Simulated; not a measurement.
# AlBeH2 (doublet): correlated methods under varied settings at distance Al1–H3 = 2.187 Å

What do other methods and options give for AlBeH2 (doublet) at this geometry, and how long do they take?

Computed with an electronic-structure code, Gaussian basis. Level: the settings change from run to run.

19 further runs of the same task are left out: 14 that didn't finish, 5 set aside as unsound or not needed. Runs told in other sessions of the task aren't counted.

### 1 The system

The geometry derives from a PBE0/def2-TZVP stationary point (not a proven minimum). One bond is set to the value named and the two fragments are kept rigid.

4 atoms, charge 0, spin multiplicity 2.

Atoms are counted from 1 here; the program's logs count them from 0.

Bond lengths: Be2–H4 1.345 Å.

### 2 NEVPT4(SD)(3,4)/6-31G*

File in.yaml:

```yaml
crystal:
  periodic: [false, false, false]
  atoms:
    - {symbol: Al, position_ang: [0.000000, -0.097725, 0.601095]}
    - {symbol: Be, position_ang: [0.000000, 0.135029, -1.706121]}
    - {symbol: H, position_ang: [0.000000, 1.383146, 2.210440]}
    - {symbol: H, position_ang: [0.000000, 0.025520, -3.046407]}
basis:
  gaussian: {orbitals: "6-31G*"}
magnetization: {spin_polarized: false, initial_magnetization: 1}
correlation: {method: fic_nevpt4_sd, electrons: outside_noble_gas, active_space: {window: {electrons: 3, orbitals: 4}, states: [{multiplicity: 2, weights: [1, 1, 0.5]}], root: 2}}
```

Command:

```
> dft run in.yaml --threads 1 --pin off --events-out ev --progress --plain --max-ram 2393MiB
```

What it wrote, cut to the lines that bear on the results:

```text
Functional definition: HF
  name "HF"
  cite "Fock, Z. Phys. 61, 126 (1930) doi:10.1007/BF01340294"
  parent pbe
[...]
652 factors; integrals over basis functions are off by at most 2.2e-7 eV
[...]
mean field -7009.35028311 eV, -257.5888717959 hartree, gradient 2.8e-6 eV, S^2 0.750000; 7 other end points of the search recorded, 0 dependent functions left out
reference -7009.35028311 eV, -257.5888717959 hartree; 10, 9 occupied and 28, 29 virtual orbitals, 652 factors
state -7009.95036053 eV, -257.6109242346 hartree
state -7009.16206635 eV, -257.5819549578 hartree
state -7006.75496276 eV, -257.4934955323 hartree
state -7009.95036053 eV, -257.6109242346 hartree; corrected -7012.25268577 eV, -257.6955331263 hartree
state -7009.16206635 eV, -257.5819549578 hartree; corrected -7011.53020321 eV, -257.6689823820 hartree
state -7006.75496276 eV, -257.4934955323 hartree; corrected -7009.62660396 eV, -257.5990263999 hartree
state -7009.58921752 eV, -257.5976524737 hartree
state -7008.69529817 eV, -257.5648015434 hartree
state -7007.03178929 eV, -257.5036687196 hartree
state -7009.58921752 eV, -257.5976524737 hartree; corrected -7012.14906955 eV, -257.6917253007 hartree
state -7008.69529817 eV, -257.5648015434 hartree; corrected -7011.41860467 eV, -257.6648812112 hartree
state -7007.03178929 eV, -257.5036687196 hartree; corrected -7009.67415842 eV, -257.6007739941 hartree
state -7009.95036053 eV, -257.6109242346 hartree; corrected -7012.25268577 eV, -257.6955331263 hartree
state -7009.16206635 eV, -257.5819549578 hartree; corrected -7011.53020321 eV, -257.6689823820 hartree
state -7006.75496276 eV, -257.4934955323 hartree; corrected -7009.62660396 eV, -257.5990263999 hartree
Total energy: -7009.62660396 eV, -257.5990263999 hartree
```

It took 2.2 s on 1 thread of Intel Xeon at 2.60GHz, shared host.

From the report: 12 determinants; active occupations (of the averaged states) 1.72, 0.74, 0.43, 0.11.

### 3 CISDT/6-31G

File in.yaml:

```yaml
crystal:
  periodic: [false, false, false]
  atoms:
    - {symbol: Al, position_ang: [0.000000, -0.097725, 0.601095]}
    - {symbol: Be, position_ang: [0.000000, 0.135029, -1.706121]}
    - {symbol: H, position_ang: [0.000000, 1.383146, 2.210440]}
    - {symbol: H, position_ang: [0.000000, 0.025520, -3.046407]}
basis:
  gaussian: {orbitals: 6-31G}
magnetization: {spin_polarized: false, initial_magnetization: 1}
correlation: {active_space: {ras: {orbitals: [3, 1, 16], electrons: 7, max_holes: 3, max_particles: 3}, fixed_orbitals: true}}
output: {forces: true}
```

Same command.

What it wrote, cut to the lines that bear on the results:

```text
Functional definition: HF
  name "HF"
  cite "Fock, Z. Phys. 61, 126 (1930) doi:10.1007/BF01340294"
  parent pbe
[...]
327 factors; integrals over basis functions are off by at most 2.0e-4 eV
[...]
mean field -7009.02566393 eV, -257.5769422613 hartree, gradient 1.1e-6 eV, S^2 0.750000; 7 other end points of the search recorded, 0 dependent functions left out
reference -7009.02566393 eV, -257.5769422613 hartree; 10, 9 occupied and 16, 17 virtual orbitals, 327 factors
state -7011.17948877 eV, -257.6560938643 hartree
[...]
Total energy: -7011.17948877 eV, -257.6560938643 hartree
Atom 0 at     0.000000    -0.097725     0.601095 Å, force    -0.000000     1.222219     1.949840 eV/Å
Atom 1 at     0.000000     0.135029    -1.706121 Å, force     0.000000     0.160815    -0.182580 eV/Å
Atom 2 at     0.000000     1.383146     2.210440 Å, force     0.000000    -1.344574    -1.572105 eV/Å
Atom 3 at     0.000000     0.025520    -3.046407 Å, force     0.000000    -0.038461    -0.195156 eV/Å
Dipole moment:    -0.000000    -0.137577    -0.196270 e Å
```

Run time: 1.4 s. Hardware: 1 thread of Intel Xeon at 2.60GHz, shared host.

From the report: 52,452 determinants.

### 4 CCSDT on UHF/6-31G

File in.yaml:

```yaml
crystal:
  periodic: [false, false, false]
  atoms:
    - {symbol: Al, position_ang: [0.000000, -0.097725, 0.601095]}
    - {symbol: Be, position_ang: [0.000000, 0.135029, -1.706121]}
    - {symbol: H, position_ang: [0.000000, 1.383146, 2.210440]}
    - {symbol: H, position_ang: [0.000000, 0.025520, -3.046407]}
basis:
  gaussian: {orbitals: 6-31G}
magnetization: {spin_polarized: true, initial_magnetization: 1}
correlation: {method: ccsdt, electrons: outside_noble_gas, diis_vectors: 2}
```

Launched as before.

What it wrote, cut to the lines that bear on the results:

```text
Functional definition: HF
  name "HF"
  cite "Fock, Z. Phys. 61, 126 (1930) doi:10.1007/BF01340294"
  parent pbe
[...]
538 factors; integrals over basis functions are off by at most 2.6e-7 eV
[...]
mean field -7009.07668017 eV, -257.5788170734 hartree, gradient 1.6e-6 eV, S^2 0.776329; 11 other end points of the search recorded, 0 dependent functions left out
determinant -7009.07668017 eV, -257.5788170734 hartree, with singles and doubles -7011.21250584 eV, -257.6573072192 hartree
determinant -7008.33103865 eV, -257.5514152528 hartree, with singles and doubles -7010.48926860 eV, -257.6307287409 hartree
determinant -7006.84175882 eV, -257.4966852289 hartree, with singles and doubles -7008.67060894 eV, -257.5638942312 hartree
determinant -7006.73423397 eV, -257.4927337633 hartree, with singles and doubles -7008.49511539 eV, -257.5574449621 hartree
determinant -7006.65435440 eV, -257.4897982431 hartree, with singles and doubles -7008.60674915 eV, -257.5615474269 hartree
6 core orbitals not correlated: weight in the atoms' cores, before any rotation towards them, 1.000 or more for the frozen orbitals, at most 0.000 for the correlated occupied ones
reference -7009.07668017 eV, -257.5788170734 hartree; 4, 3 occupied and 16, 17 virtual orbitals, 538 factors
second order -1.38771997 eV of doubles, -0.00000000 eV of singles
cycle   1  -1.80829259 eV  change   -4.2e-1 eV  update   7.8e-2
[...]
cycle  32  -2.20780816 eV  change    2.0e-7 eV  update   3.9e-7
Total energy: -7011.28448833 eV, -257.6599525269 hartree
```

It took 2.9 s on 1 thread of Intel Xeon at 2.60GHz, shared host.

From the report: ⟨S²⟩ of the determinant 0.776 (pure doublet: 0.75); correlation -2.2078 eV; T1 0.033; largest double amplitude 0.11.

### 5 CCSDT on ROHF/def2-mTZVP

in.yaml: that of step 4 with these lines changed.

```diff
@@ -8,4 +8,6 @@
 basis:
-  gaussian: {orbitals: 6-31G}
-magnetization: {spin_polarized: true, initial_magnetization: 1}
-correlation: {method: ccsdt, electrons: outside_noble_gas, diis_vectors: 2}
+  gaussian: {orbitals: def2-mTZVP}
+magnetization: {spin_polarized: false, initial_magnetization: 1}
+hamiltonian: {pseudopotentials: {relativity: none}}
+correlation: {method: ccsdt, electrons: outside_noble_gas}
+output: {forces: true}
```

Launched as before.

What it wrote, cut to the lines that bear on the results:

```text
Functional definition: HF
  name "HF"
  cite "Fock, Z. Phys. 61, 126 (1930) doi:10.1007/BF01340294"
  parent pbe
[...]
675 factors; integrals over basis functions are off by at most 1.8e-7 eV
[...]
mean field -7009.71109583 eV, -257.6021314191 hartree, gradient 9.6e-6 eV, S^2 0.750000; 9 other end points of the search recorded, 0 dependent functions left out
[...]
determinant -7009.71109583 eV, -257.6021314191 hartree, with singles and doubles -7012.20908650 eV, -257.6939308827 hartree
determinant -7008.74640949 eV, -257.5666798498 hartree, with singles and doubles -7011.49988801 eV, -257.6678683189 hartree
determinant -7006.98783316 eV, -257.5020533618 hartree, with singles and doubles -7009.94124298 eV, -257.6105891707 hartree
determinant -7006.48053957 eV, -257.4834106663 hartree, with singles and doubles -7009.54349781 eV, -257.5959723053 hartree
6 core orbitals not correlated: weight in the atoms' cores, before any rotation towards them, 1.000 or more for the frozen orbitals, at most 0.000 for the correlated occupied ones
reference -7009.71109583 eV, -257.6021314191 hartree; 4, 3 occupied and 29, 30 virtual orbitals, 675 factors
second order -1.67834288 eV of doubles, -0.02853340 eV of singles
cycle   1  -2.15985363 eV  change   -4.5e-1 eV  update   8.2e-2
[...]
cycle  21  -2.59439899 eV  change    2.5e-7 eV  update   3.1e-7
[...]
Total energy: -7012.30549483 eV, -257.6974738236 hartree
Atom 0 at     0.000000    -0.097725     0.601095 Å, force     0.000000     1.260950     1.788804 eV/Å
Atom 1 at     0.000000     0.135029    -1.706121 Å, force     0.000000     0.157560     0.135235 eV/Å
Atom 2 at     0.000000     1.383146     2.210440 Å, force     0.000000    -1.369381    -1.607576 eV/Å
Atom 3 at     0.000000     0.025520    -3.046407 Å, force    -0.000000    -0.049129    -0.316464 eV/Å
Dipole moment:    -0.000000    -0.161213    -0.193644 e Å
```

It took 24 s on 1 thread of Intel Xeon at 2.60GHz, shared host; peak memory 0.37 GiB.

From the report: correlation -2.5944 eV; T1 0.040; largest double amplitude 0.10.

### 6 CCSDT on ROHF/6-31G

in.yaml: that of step 5 with these lines changed.

```diff
@@ -8,6 +8,7 @@
 basis:
-  gaussian: {orbitals: def2-mTZVP}
+  gaussian: {orbitals: 6-31G}
 magnetization: {spin_polarized: false, initial_magnetization: 1}
-hamiltonian: {pseudopotentials: {relativity: none}}
-correlation: {method: ccsdt, electrons: outside_noble_gas}
+correlation: {method: ccsdt, electrons: all, diis_vectors: 4}
+accuracy: high
+scf: {lower_state_search: light}
 output: {forces: true}
```

Same command.

What it wrote, cut to the lines that bear on the results:

```text
Functional definition: HF
  name "HF"
  cite "Fock, Z. Phys. 61, 126 (1930) doi:10.1007/BF01340294"
  parent pbe
[...]
578 factors; integrals over basis functions are off by at most 3.5e-9 eV
[...]
mean field -7009.02568120 eV, -257.5769428957 hartree, gradient 1.6e-8 eV, S^2 0.750000; 9 other end points of the search recorded, 0 dependent functions left out
[...]
determinant -7009.02568120 eV, -257.5769428957 hartree, with singles and doubles -7011.32138838 eV, -257.6613085788 hartree
determinant -7008.11575106 eV, -257.5435035800 hartree, with singles and doubles -7010.63604848 eV, -257.6361228019 hartree
determinant -7006.09131335 eV, -257.4691068663 hartree, with singles and doubles -7008.86434751 eV, -257.5710139921 hartree
determinant -7005.79856684 eV, -257.4583486306 hartree, with singles and doubles -7008.56381561 eV, -257.5599696484 hartree
reference -7009.02568120 eV, -257.5769428957 hartree; 10, 9 occupied and 16, 17 virtual orbitals, 578 factors
second order -1.53133855 eV of doubles, -0.02177012 eV of singles
cycle   1  -1.97571041 eV  change   -4.2e-1 eV  update   7.9e-2
[...]
cycle  37  -2.37264498 eV  change   4.5e-10 eV  update   2.2e-9
[...]
Total energy: -7011.39832617 eV, -257.6641359903 hartree
Atom 0 at     0.000000    -0.097725     0.601095 Å, force     0.000000     1.167100     1.882792 eV/Å
Atom 1 at     0.000000     0.135029    -1.706121 Å, force    -0.000000     0.157205    -0.146035 eV/Å
Atom 2 at     0.000000     1.383146     2.210440 Å, force    -0.000000    -1.284000    -1.498244 eV/Å
Atom 3 at     0.000000     0.025520    -3.046407 Å, force     0.000000    -0.040305    -0.238513 eV/Å
Dipole moment:     0.000000    -0.127425    -0.179274 e Å
```

Run time: 89 s. Hardware: 1 thread of Intel Xeon at 2.60GHz, shared host; peak memory 0.97 GiB.

From the report: correlation -2.3726 eV; T1 0.022; largest double amplitude 0.10.

### 7 All runs side by side

Where basis and cores are those of an earlier FCI/6-31G run (-7011.2879 eV), and the records show the same count of frozen orbitals and kind of state, the miss against it is given; a blank cell means that this couldn't be shown.

| level | correlated | functions | energy (eV) | from FCI (meV) | time |
| --- | --- | --- | --- | --- | --- |
| NEVPT4(SD)(3,4)/6-31G* (excited root 2 of an average) | outside noble gas | 38 | -7009.6266 |  | 2.2 s |
| CISDT/6-31G | outside noble gas | 26 | -7011.1795 | 108.4 | 1.4 s |
| CCSDT on UHF/6-31G | outside noble gas | 26 | -7011.2845 | 3.4 | 2.9 s |
| CCSDT on ROHF/def2-mTZVP | outside noble gas | 39 | -7012.3055 |  | 24 s |
| CCSDT on ROHF/6-31G | all | 26 | -7011.3983 |  | 89 s |

### 8 Results

```
quantity                      value
    runs                          5
quickest         CISDT/6-31G, 1.4 s
 slowest  CCSDT on ROHF/6-31G, 89 s
```

Total energies in different bases, with other cores or another treatment of relativity can't be set against each other. CCSDT on ROHF/6-31G took 64 times as long as CISDT/6-31G; the jobs differ in more than the method. Among the correlated runs with a miss given, it spans +3 to +108 meV.
